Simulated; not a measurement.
# H2Br+ (singlet): B2PLYP, RKS PBE0, RPA-PBE over a scan of the distance Br1–H2, 6-31G

How well do these functionals follow the top wave-function level for H2Br+ (singlet) over a scan of the distance Br1–H2?

Computed with an electronic-structure code, Gaussian basis. Level: 6-31G, all electrons in the functionals, frozen cores in the correlation of double hybrids and RPA.

To be run: B2PLYP, RKS PBE0, RPA-PBE, at 1.148 Å; 1.282 Å; 1.447 Å; 1.559 Å; 1.780 Å; 2.039 Å; 2.372 Å; 2.629 Å; 3.207 Å; 3.930 Å; 4.816 Å (not every functional at every point).

24 further runs of the same task are left out: 21 that didn't finish, 3 set aside as unsound or not needed. Runs told in other sessions of the task aren't counted.

### 1 What is computed

The geometry derives from a PBE0/def2-TZVP stationary point (not a proven minimum). One bond is set to the value named and the two fragments are kept rigid. No spin-orbit coupling is included. The filled d shell of Br may be among the frozen orbitals whatever the setting's name suggests.

3 atoms, charge 1, spin multiplicity 1.

Atoms are counted from 1 here; the program's logs count them from 0.

Bond lengths: Br1–H2 1.447 Å, Br1–H3 1.447 Å. Angles: H2–Br1–H3 92.5°.

No dispersion term is added.

The geometry shown and the zero of energy belong to the point 1.447 Å. The yardstick, FCI, and other wave-function levels (R restricted, U unrestricted, valence and pair active spaces) come from earlier runs.

### 2 B2PLYP, 1.148 Å

in.yaml reads:

```yaml
crystal:
  periodic: [false, false, false]
  atoms:
    - {symbol: Br, position_ang: [0.000000, -0.022072, -0.002661]}
    - {symbol: H, position_ang: [0.000000, 0.771451, -0.832254]}
    - {symbol: H, position_ang: [0.000000, 0.978303, 1.043186]}
basis:
  gaussian: {orbitals: 6-31G}
total_charge: 1
hamiltonian: {xc: {name: B2PLYP}}
correlation: {electrons: outside_noble_gas}
```

On the command line:

```
> dft run in.yaml --threads 1 --pin off --events-out ev --progress --plain --max-ram 2393MiB
```

Log, cut to the lines that bear on the results:

```text
Functional definition: B2PLYP
  name "B2PLYP"
  cite "Grimme, J. Chem. Phys. 124, 034108 (2006) doi:10.1063/1.2148954"
  cite "Becke, Phys. Rev. A 38, 3098 (1988) doi:10.1103/PhysRevA.38.3098"
  cite "Lee, Yang & Parr, Phys. Rev. B 37, 785 (1988) doi:10.1103/PhysRevB.37.785"
[...]
323 factors; integrals over basis functions are off by at most 5.9e-4 eV
[...]
mean field -70043.21867302 eV, -2574.0408092345 hartree, gradient 2.2e-6 eV, S^2 0.000000; 0 other end points of the search recorded, 0 dependent functions left out
14 core orbitals not correlated: weight in the atoms' cores, before any rotation towards them, 0.999 or more for the frozen orbitals, at most 0.000 for the correlated occupied ones
reference -70043.21876472 eV, -2574.0408126046 hartree; 4, 4 occupied and 15, 15 virtual orbitals, 323 factors
second order -1.67698783 eV of doubles, -0.00000000 eV of singles
Total energy: -70043.67155144 eV, -2574.0574522095 hartree
```

Run time: 0.45 s. Hardware: 1 thread of AMD EPYC 9B14, shared host.

### 3 B2PLYP, 1.282 Å

in.yaml reads:

```yaml
crystal:
  periodic: [false, false, false]
  atoms:
    - {symbol: Br, position_ang: [0.000000, -0.023212, -0.001469]}
    - {symbol: H, position_ang: [0.000000, 0.862936, -0.927896]}
    - {symbol: H, position_ang: [0.000000, 0.977163, 1.044378]}
basis:
  gaussian: {orbitals: 6-31G}
total_charge: 1
hamiltonian: {xc: {name: B2PLYP}}
correlation: {electrons: outside_noble_gas}
```

Same command.

Log, cut to the lines that bear on the results:

```text
Functional definition: B2PLYP
  name "B2PLYP"
  cite "Grimme, J. Chem. Phys. 124, 034108 (2006) doi:10.1063/1.2148954"
  cite "Becke, Phys. Rev. A 38, 3098 (1988) doi:10.1103/PhysRevA.38.3098"
  cite "Lee, Yang & Parr, Phys. Rev. B 37, 785 (1988) doi:10.1103/PhysRevB.37.785"
[...]
323 factors; integrals over basis functions are off by at most 6.6e-4 eV
[...]
mean field -70044.59651946 eV, -2574.0914441573 hartree, gradient 2.1e-6 eV, S^2 0.000000; 0 other end points of the search recorded, 0 dependent functions left out
14 core orbitals not correlated: weight in the atoms' cores, before any rotation towards them, 0.999 or more for the frozen orbitals, at most 0.000 for the correlated occupied ones
reference -70044.59661087 eV, -2574.0914475165 hartree; 4, 4 occupied and 15, 15 virtual orbitals, 323 factors
second order -1.75559467 eV of doubles, -0.00000000 eV of singles
Total energy: -70045.07062143 eV, -2574.1088670833 hartree
```

It took 0.45 s on 1 thread of AMD EPYC 9B14, shared host.

### 4 B2PLYP, 1.447 Å

in.yaml reads:

```yaml
crystal:
  periodic: [false, false, false]
  atoms:
    - {symbol: Br, position_ang: [0.000000, -0.024617, 0.000000]}
    - {symbol: H, position_ang: [0.000000, 0.975758, -1.045847]}
    - {symbol: H, position_ang: [0.000000, 0.975758, 1.045847]}
basis:
  gaussian: {orbitals: 6-31G}
total_charge: 1
hamiltonian: {xc: {name: B2PLYP}}
correlation: {electrons: outside_noble_gas}
```

Same command.

Log, cut to the lines that bear on the results:

```text
Functional definition: B2PLYP
  name "B2PLYP"
  cite "Grimme, J. Chem. Phys. 124, 034108 (2006) doi:10.1063/1.2148954"
  cite "Becke, Phys. Rev. A 38, 3098 (1988) doi:10.1103/PhysRevA.38.3098"
  cite "Lee, Yang & Parr, Phys. Rev. B 37, 785 (1988) doi:10.1103/PhysRevB.37.785"
[...]
323 factors; integrals over basis functions are off by at most 7.2e-4 eV
[...]
mean field -70045.03621055 eV, -2574.1076025069 hartree, gradient 1.6e-6 eV, S^2 0.000000; 0 other end points of the search recorded, 0 dependent functions left out
14 core orbitals not correlated: weight in the atoms' cores, before any rotation towards them, 1.000 or more for the frozen orbitals, at most 0.000 for the correlated occupied ones
reference -70045.03630447 eV, -2574.1076059585 hartree; 4, 4 occupied and 15, 15 virtual orbitals, 323 factors
second order -1.86523017 eV of doubles, -0.00000000 eV of singles
Total energy: -70045.53991662 eV, -2574.1261133635 hartree
```

It took 0.45 s on 1 thread of AMD EPYC 9B14, shared host.

### 5 B2PLYP, 1.559 Å

in.yaml reads:

```yaml
crystal:
  periodic: [false, false, false]
  atoms:
    - {symbol: Br, position_ang: [0.000000, -0.025568, 0.000994]}
    - {symbol: H, position_ang: [0.000000, 1.052048, -1.125605]}
    - {symbol: H, position_ang: [0.000000, 0.974807, 1.046841]}
basis:
  gaussian: {orbitals: 6-31G}
total_charge: 1
hamiltonian: {xc: {name: B2PLYP}}
correlation: {electrons: outside_noble_gas}
```

Launched as before.

Log, cut to the lines that bear on the results:

```text
Functional definition: B2PLYP
  name "B2PLYP"
  cite "Grimme, J. Chem. Phys. 124, 034108 (2006) doi:10.1063/1.2148954"
  cite "Becke, Phys. Rev. A 38, 3098 (1988) doi:10.1103/PhysRevA.38.3098"
  cite "Lee, Yang & Parr, Phys. Rev. B 37, 785 (1988) doi:10.1103/PhysRevB.37.785"
[...]
323 factors; integrals over basis functions are off by at most 7.4e-4 eV
[...]
mean field -70044.93880804 eV, -2574.1040230308 hartree, gradient 4.5e-6 eV, S^2 0.000000; 0 other end points of the search recorded, 0 dependent functions left out
14 core orbitals not correlated: weight in the atoms' cores, before any rotation towards them, 1.000 or more for the frozen orbitals, at most 0.000 for the correlated occupied ones
reference -70044.93890325 eV, -2574.1040265297 hartree; 4, 4 occupied and 15, 15 virtual orbitals, 323 factors
second order -1.94440906 eV of doubles, -0.00000000 eV of singles
Total energy: -70045.46389370 eV, -2574.1233195727 hartree
```

It took 0.45 s on 1 thread of AMD EPYC 9B14, shared host.

From 1.447 Å: +7.3 kJ/mol.

### 6 B2PLYP, 1.780 Å

in.yaml reads:

```yaml
crystal:
  periodic: [false, false, false]
  atoms:
    - {symbol: Br, position_ang: [0.000000, -0.027447, 0.002959]}
    - {symbol: H, position_ang: [0.000000, 1.202929, -1.283344]}
    - {symbol: H, position_ang: [0.000000, 0.972928, 1.048806]}
basis:
  gaussian: {orbitals: 6-31G}
total_charge: 1
hamiltonian: {xc: {name: B2PLYP}}
correlation: {electrons: outside_noble_gas}
```

Same command.

Log, cut to the lines that bear on the results:

```text
Functional definition: B2PLYP
  name "B2PLYP"
  cite "Grimme, J. Chem. Phys. 124, 034108 (2006) doi:10.1063/1.2148954"
  cite "Becke, Phys. Rev. A 38, 3098 (1988) doi:10.1103/PhysRevA.38.3098"
  cite "Lee, Yang & Parr, Phys. Rev. B 37, 785 (1988) doi:10.1103/PhysRevB.37.785"
[...]
326 factors; integrals over basis functions are off by at most 7.5e-4 eV
[...]
mean field -70044.37087155 eV, -2574.0831517497 hartree, gradient 7.7e-7 eV, S^2 0.000000; 0 other end points of the search recorded, 0 dependent functions left out
14 core orbitals not correlated: weight in the atoms' cores, before any rotation towards them, 1.000 or more for the frozen orbitals, at most 0.000 for the correlated occupied ones
reference -70044.37096794 eV, -2574.0831552920 hartree; 4, 4 occupied and 15, 15 virtual orbitals, 326 factors
second order -2.10983735 eV of doubles, -0.00000000 eV of singles
Total energy: -70044.94062403 eV, -2574.1040897670 hartree
```

It took 0.48 s on 1 thread of AMD EPYC 9B14, shared host.

From 1.447 Å: +57.8 kJ/mol.

### 7 B2PLYP, 2.039 Å

in.yaml reads:

```yaml
crystal:
  periodic: [false, false, false]
  atoms:
    - {symbol: Br, position_ang: [0.000000, -0.029650, 0.005261]}
    - {symbol: H, position_ang: [0.000000, 1.379753, -1.468206]}
    - {symbol: H, position_ang: [0.000000, 0.970725, 1.051108]}
basis:
  gaussian: {orbitals: 6-31G}
total_charge: 1
magnetization: {spin_polarized: true, initial_magnetization: 0}
hamiltonian: {xc: {name: B2PLYP}}
correlation: {electrons: outside_noble_gas}
```

The command is unchanged.

Log, cut to the lines that bear on the results:

```text
Functional definition: B2PLYP
  name "B2PLYP"
  cite "Grimme, J. Chem. Phys. 124, 034108 (2006) doi:10.1063/1.2148954"
  cite "Becke, Phys. Rev. A 38, 3098 (1988) doi:10.1103/PhysRevA.38.3098"
  cite "Lee, Yang & Parr, Phys. Rev. B 37, 785 (1988) doi:10.1103/PhysRevB.37.785"
[...]
327 factors; integrals over basis functions are off by at most 7.5e-4 eV
[...]
mean field -70043.54442070 eV, -2574.0527802410 hartree, gradient 1.4e-6 eV, S^2 0.000000; 2 other end points of the search recorded, 0 dependent functions left out
14 core orbitals not correlated: weight in the atoms' cores, before any rotation towards them, 1.000 or more for the frozen orbitals, at most 0.000 for the correlated occupied ones
reference -70043.54451828 eV, -2574.0527838269 hartree; 4, 4 occupied and 15, 15 virtual orbitals, 327 factors
second order -2.31623823 eV of doubles, -0.00000000 eV of singles
Total energy: -70044.16990260 eV, -2574.0757662769 hartree
```

It took 0.87 s on 1 thread of AMD EPYC 9B14, shared host.

From the report: ⟨S²⟩ of the determinant 0.000 (pure singlet: 0.00).

From 1.447 Å: +132.2 kJ/mol.

### 8 B2PLYP, 2.372 Å

in.yaml reads:

```yaml
crystal:
  periodic: [false, false, false]
  atoms:
    - {symbol: Br, position_ang: [0.000000, -0.032482, 0.008222]}
    - {symbol: H, position_ang: [0.000000, 1.607098, -1.705885]}
    - {symbol: H, position_ang: [0.000000, 0.967893, 1.054069]}
basis:
  gaussian: {orbitals: 6-31G}
total_charge: 1
magnetization: {spin_polarized: true, initial_magnetization: 0}
hamiltonian: {xc: {name: B2PLYP}}
correlation: {electrons: outside_noble_gas}
```

Launched as before.

Log, cut to the lines that bear on the results:

```text
Functional definition: B2PLYP
  name "B2PLYP"
  cite "Grimme, J. Chem. Phys. 124, 034108 (2006) doi:10.1063/1.2148954"
  cite "Becke, Phys. Rev. A 38, 3098 (1988) doi:10.1103/PhysRevA.38.3098"
  cite "Lee, Yang & Parr, Phys. Rev. B 37, 785 (1988) doi:10.1103/PhysRevB.37.785"
[...]
327 factors; integrals over basis functions are off by at most 7.6e-4 eV
[...]
mean field -70042.74301546 eV, -2574.0233291417 hartree, gradient 2.4e-6 eV, S^2 0.362774; 5 other end points of the search recorded, 0 dependent functions left out
14 core orbitals not correlated: weight in the atoms' cores, before any rotation towards them, 1.000 or more for the frozen orbitals, at most 0.000 for the correlated occupied ones
reference -70042.74311615 eV, -2574.0233328419 hartree; 4, 4 occupied and 15, 15 virtual orbitals, 327 factors
second order -1.77144998 eV of doubles, -0.00000000 eV of singles
Total energy: -70043.22140764 eV, -2574.0409097301 hartree
```

Run time: 1.7 s. Hardware: 1 thread of AMD EPYC 9B14, shared host.

From the report: ⟨S²⟩ of the determinant 0.363 (pure singlet: 0.00).

From 1.447 Å: +223.7 kJ/mol.

### 9 B2PLYP, 2.629 Å

in.yaml reads:

```yaml
crystal:
  periodic: [false, false, false]
  atoms:
    - {symbol: Br, position_ang: [0.000000, -0.034668, 0.010507]}
    - {symbol: H, position_ang: [0.000000, 1.782556, -1.889318]}
    - {symbol: H, position_ang: [0.000000, 0.965707, 1.056354]}
basis:
  gaussian: {orbitals: 6-31G}
total_charge: 1
magnetization: {spin_polarized: true, initial_magnetization: 0}
hamiltonian: {xc: {name: B2PLYP}}
correlation: {electrons: outside_noble_gas}
```

Same command.

Log, cut to the lines that bear on the results:

```text
Functional definition: B2PLYP
  name "B2PLYP"
  cite "Grimme, J. Chem. Phys. 124, 034108 (2006) doi:10.1063/1.2148954"
  cite "Becke, Phys. Rev. A 38, 3098 (1988) doi:10.1103/PhysRevA.38.3098"
  cite "Lee, Yang & Parr, Phys. Rev. B 37, 785 (1988) doi:10.1103/PhysRevB.37.785"
[...]
326 factors; integrals over basis functions are off by at most 7.6e-4 eV
[...]
mean field -70042.38456609 eV, -2574.0101563704 hartree, gradient 1.7e-6 eV, S^2 0.550026; 8 other end points of the search recorded, 0 dependent functions left out
14 core orbitals not correlated: weight in the atoms' cores, before any rotation towards them, 1.000 or more for the frozen orbitals, at most 0.000 for the correlated occupied ones
reference -70042.38467130 eV, -2574.0101602367 hartree; 4, 4 occupied and 15, 15 virtual orbitals, 326 factors
second order -1.55979404 eV of doubles, -0.00000000 eV of singles
Total energy: -70042.80581569 eV, -2574.0256370076 hartree
```

It took 2 s on 1 thread of AMD EPYC 9B14, shared host.

From the report: ⟨S²⟩ of the determinant 0.550 (pure singlet: 0.00). The determinant of B2PLYP (⟨S²⟩ 0.55) is far from a pure spin state, so its energy mixes those of several spin states; that is harmless only where they are near-degenerate.

From 1.447 Å: +263.8 kJ/mol.

### 10 B2PLYP, 3.207 Å

in.yaml reads:

```yaml
crystal:
  periodic: [false, false, false]
  atoms:
    - {symbol: Br, position_ang: [0.000000, -0.039583, 0.015647]}
    - {symbol: H, position_ang: [0.000000, 2.177167, -2.301866]}
    - {symbol: H, position_ang: [0.000000, 0.960792, 1.061494]}
basis:
  gaussian: {orbitals: 6-31G}
total_charge: 1
magnetization: {spin_polarized: true, initial_magnetization: 0}
hamiltonian: {xc: {name: B2PLYP}}
correlation: {electrons: outside_noble_gas}
```

Same command.

Log, cut to the lines that bear on the results:

```text
Functional definition: B2PLYP
  name "B2PLYP"
  cite "Grimme, J. Chem. Phys. 124, 034108 (2006) doi:10.1063/1.2148954"
  cite "Becke, Phys. Rev. A 38, 3098 (1988) doi:10.1103/PhysRevA.38.3098"
  cite "Lee, Yang & Parr, Phys. Rev. B 37, 785 (1988) doi:10.1103/PhysRevB.37.785"
[...]
327 factors; integrals over basis functions are off by at most 7.8e-4 eV
[...]
mean field -70041.94905376 eV, -2573.9941515873 hartree, gradient 7.5e-6 eV, S^2 0.739772; 7 other end points of the search recorded, 0 dependent functions left out
14 core orbitals not correlated: weight in the atoms' cores, before any rotation towards them, 1.000 or more for the frozen orbitals, at most 0.000 for the correlated occupied ones
reference -70041.94917078 eV, -2573.9941558878 hartree; 4, 4 occupied and 15, 15 virtual orbitals, 327 factors
second order -1.42596059 eV of doubles, -0.00000000 eV of singles
Total energy: -70042.33418014 eV, -2574.0083047209 hartree
```

Run time: 1.8 s. Hardware: 1 thread of AMD EPYC 9B14, shared host.

From the report: ⟨S²⟩ of the determinant 0.740 (pure singlet: 0.00). The determinant of B2PLYP (⟨S²⟩ 0.74) is far from a pure spin state, so its energy mixes those of several spin states; that is harmless only where they are near-degenerate.

From 1.447 Å: +309.3 kJ/mol.

### 11 B2PLYP, 3.930 Å

in.yaml reads:

```yaml
crystal:
  periodic: [false, false, false]
  atoms:
    - {symbol: Br, position_ang: [0.000000, -0.045732, 0.022075]}
    - {symbol: H, position_ang: [0.000000, 2.670772, -2.817908]}
    - {symbol: H, position_ang: [0.000000, 0.954643, 1.067922]}
basis:
  gaussian: {orbitals: 6-31G}
total_charge: 1
magnetization: {spin_polarized: true, initial_magnetization: 0}
hamiltonian: {xc: {name: B2PLYP}}
correlation: {electrons: outside_noble_gas}
```

The command is unchanged.

Log, cut to the lines that bear on the results:

```text
Functional definition: B2PLYP
  name "B2PLYP"
  cite "Grimme, J. Chem. Phys. 124, 034108 (2006) doi:10.1063/1.2148954"
  cite "Becke, Phys. Rev. A 38, 3098 (1988) doi:10.1103/PhysRevA.38.3098"
  cite "Lee, Yang & Parr, Phys. Rev. B 37, 785 (1988) doi:10.1103/PhysRevB.37.785"
[...]
324 factors; integrals over basis functions are off by at most 7.9e-4 eV
[...]
mean field -70041.73627974 eV, -2573.9863322863 hartree, gradient 1.8e-6 eV, S^2 0.812179; 8 other end points of the search recorded, 0 dependent functions left out
14 core orbitals not correlated: weight in the atoms' cores, before any rotation towards them, 1.000 or more for the frozen orbitals, at most 0.000 for the correlated occupied ones
reference -70041.73641391 eV, -2573.9863372172 hartree; 4, 4 occupied and 15, 15 virtual orbitals, 324 factors
second order -1.39689401 eV of doubles, -0.00000000 eV of singles
Total energy: -70042.11357530 eV, -2574.0001976424 hartree
```

Run time: 2.8 s. Hardware: 1 thread of AMD EPYC 9B14, shared host.

From the report: ⟨S²⟩ of the determinant 0.812 (pure singlet: 0.00). The determinant of B2PLYP (⟨S²⟩ 0.81) is far from a pure spin state, so its energy mixes those of several spin states; that is harmless only where they are near-degenerate.

From 1.447 Å: +330.6 kJ/mol.

### 12 B2PLYP, 4.816 Å

in.yaml reads:

```yaml
crystal:
  periodic: [false, false, false]
  atoms:
    - {symbol: Br, position_ang: [0.000000, -0.053268, 0.029953]}
    - {symbol: H, position_ang: [0.000000, 3.275660, -3.450291]}
    - {symbol: H, position_ang: [0.000000, 0.947107, 1.075800]}
basis:
  gaussian: {orbitals: 6-31G}
total_charge: 1
magnetization: {spin_polarized: true, initial_magnetization: 0}
hamiltonian: {xc: {name: B2PLYP}}
correlation: {electrons: outside_noble_gas}
```

The command is unchanged.

Log, cut to the lines that bear on the results:

```text
Functional definition: B2PLYP
  name "B2PLYP"
  cite "Grimme, J. Chem. Phys. 124, 034108 (2006) doi:10.1063/1.2148954"
  cite "Becke, Phys. Rev. A 38, 3098 (1988) doi:10.1103/PhysRevA.38.3098"
  cite "Lee, Yang & Parr, Phys. Rev. B 37, 785 (1988) doi:10.1103/PhysRevB.37.785"
[...]
323 factors; integrals over basis functions are off by at most 8.0e-4 eV
[...]
mean field -70041.67372349 eV, -2573.9840333868 hartree, gradient 1.3e-9 eV, S^2 0.823540; 6 other end points of the search recorded, 0 dependent functions left out
14 core orbitals not correlated: weight in the atoms' cores, before any rotation towards them, 1.000 or more for the frozen orbitals, at most 0.000 for the correlated occupied ones
reference -70041.67386369 eV, -2573.9840385389 hartree; 4, 4 occupied and 15, 15 virtual orbitals, 323 factors
second order -1.40656630 eV of doubles, -0.00000000 eV of singles
Total energy: -70042.05363659 eV, -2573.9979949356 hartree
```

Wall time 2.9 s (1 thread of AMD EPYC 9B14, shared host).

From the report: ⟨S²⟩ of the determinant 0.824 (pure singlet: 0.00). The determinant of B2PLYP (⟨S²⟩ 0.82) is far from a pure spin state, so its energy mixes those of several spin states; that is harmless only where they are near-degenerate.

From 1.447 Å: +336.4 kJ/mol.

### 13 RKS PBE0, 2.039 Å

in.yaml reads:

```yaml
crystal:
  periodic: [false, false, false]
  atoms:
    - {symbol: Br, position_ang: [0.000000, -0.029650, 0.005261]}
    - {symbol: H, position_ang: [0.000000, 1.379753, -1.468206]}
    - {symbol: H, position_ang: [0.000000, 0.970725, 1.051108]}
basis:
  gaussian: {orbitals: 6-31G}
total_charge: 1
hamiltonian: {xc: {name: PBE0}}
```

The command is unchanged.

Log, cut to the lines that bear on the results:

```text
Functional definition: PBE0
  name "PBE0"
  cite "Adamo & Barone, J. Chem. Phys. 110, 6158 (1999) doi:10.1063/1.478522"
  cite "Perdew, Burke & Ernzerhof, Phys. Rev. Lett. 77, 3865 (1996) doi:10.1103/PhysRevLett.77.3865"
  parent pbe
[...]
327 factors; integrals over basis functions are off by at most 7.5e-4 eV
[...]
mean field -70048.53192277 eV, -2574.2360675615 hartree, gradient 1.0e-5 eV, S^2 0.000000; 0 other end points of the search recorded, 0 dependent functions left out
reference -70048.53193792 eV, -2574.2360681183 hartree; 18, 18 occupied and 15, 15 virtual orbitals, 327 factors
Total energy: -70048.53193792 eV, -2574.2360681183 hartree
```

Run time: 0.39 s. Hardware: 1 thread of AMD EPYC 9B14, shared host.

### 14 RKS PBE0, 2.372 Å

in.yaml reads:

```yaml
crystal:
  periodic: [false, false, false]
  atoms:
    - {symbol: Br, position_ang: [0.000000, -0.032482, 0.008222]}
    - {symbol: H, position_ang: [0.000000, 1.607098, -1.705885]}
    - {symbol: H, position_ang: [0.000000, 0.967893, 1.054069]}
basis:
  gaussian: {orbitals: 6-31G}
total_charge: 1
hamiltonian: {xc: {name: PBE0}}
```

Same command.

Log, cut to the lines that bear on the results:

```text
Functional definition: PBE0
  name "PBE0"
  cite "Adamo & Barone, J. Chem. Phys. 110, 6158 (1999) doi:10.1063/1.478522"
  cite "Perdew, Burke & Ernzerhof, Phys. Rev. Lett. 77, 3865 (1996) doi:10.1103/PhysRevLett.77.3865"
  parent pbe
[...]
327 factors; integrals over basis functions are off by at most 7.6e-4 eV
[...]
mean field -70047.60685940 eV, -2574.2020721097 hartree, gradient 9.3e-6 eV, S^2 0.000000; 0 other end points of the search recorded, 0 dependent functions left out
reference -70047.60687446 eV, -2574.2020726630 hartree; 18, 18 occupied and 15, 15 virtual orbitals, 327 factors
Total energy: -70047.60687446 eV, -2574.2020726630 hartree
```

Wall time 0.39 s (1 thread of AMD EPYC 9B14, shared host).

(Part 1 of 2 ends here.)
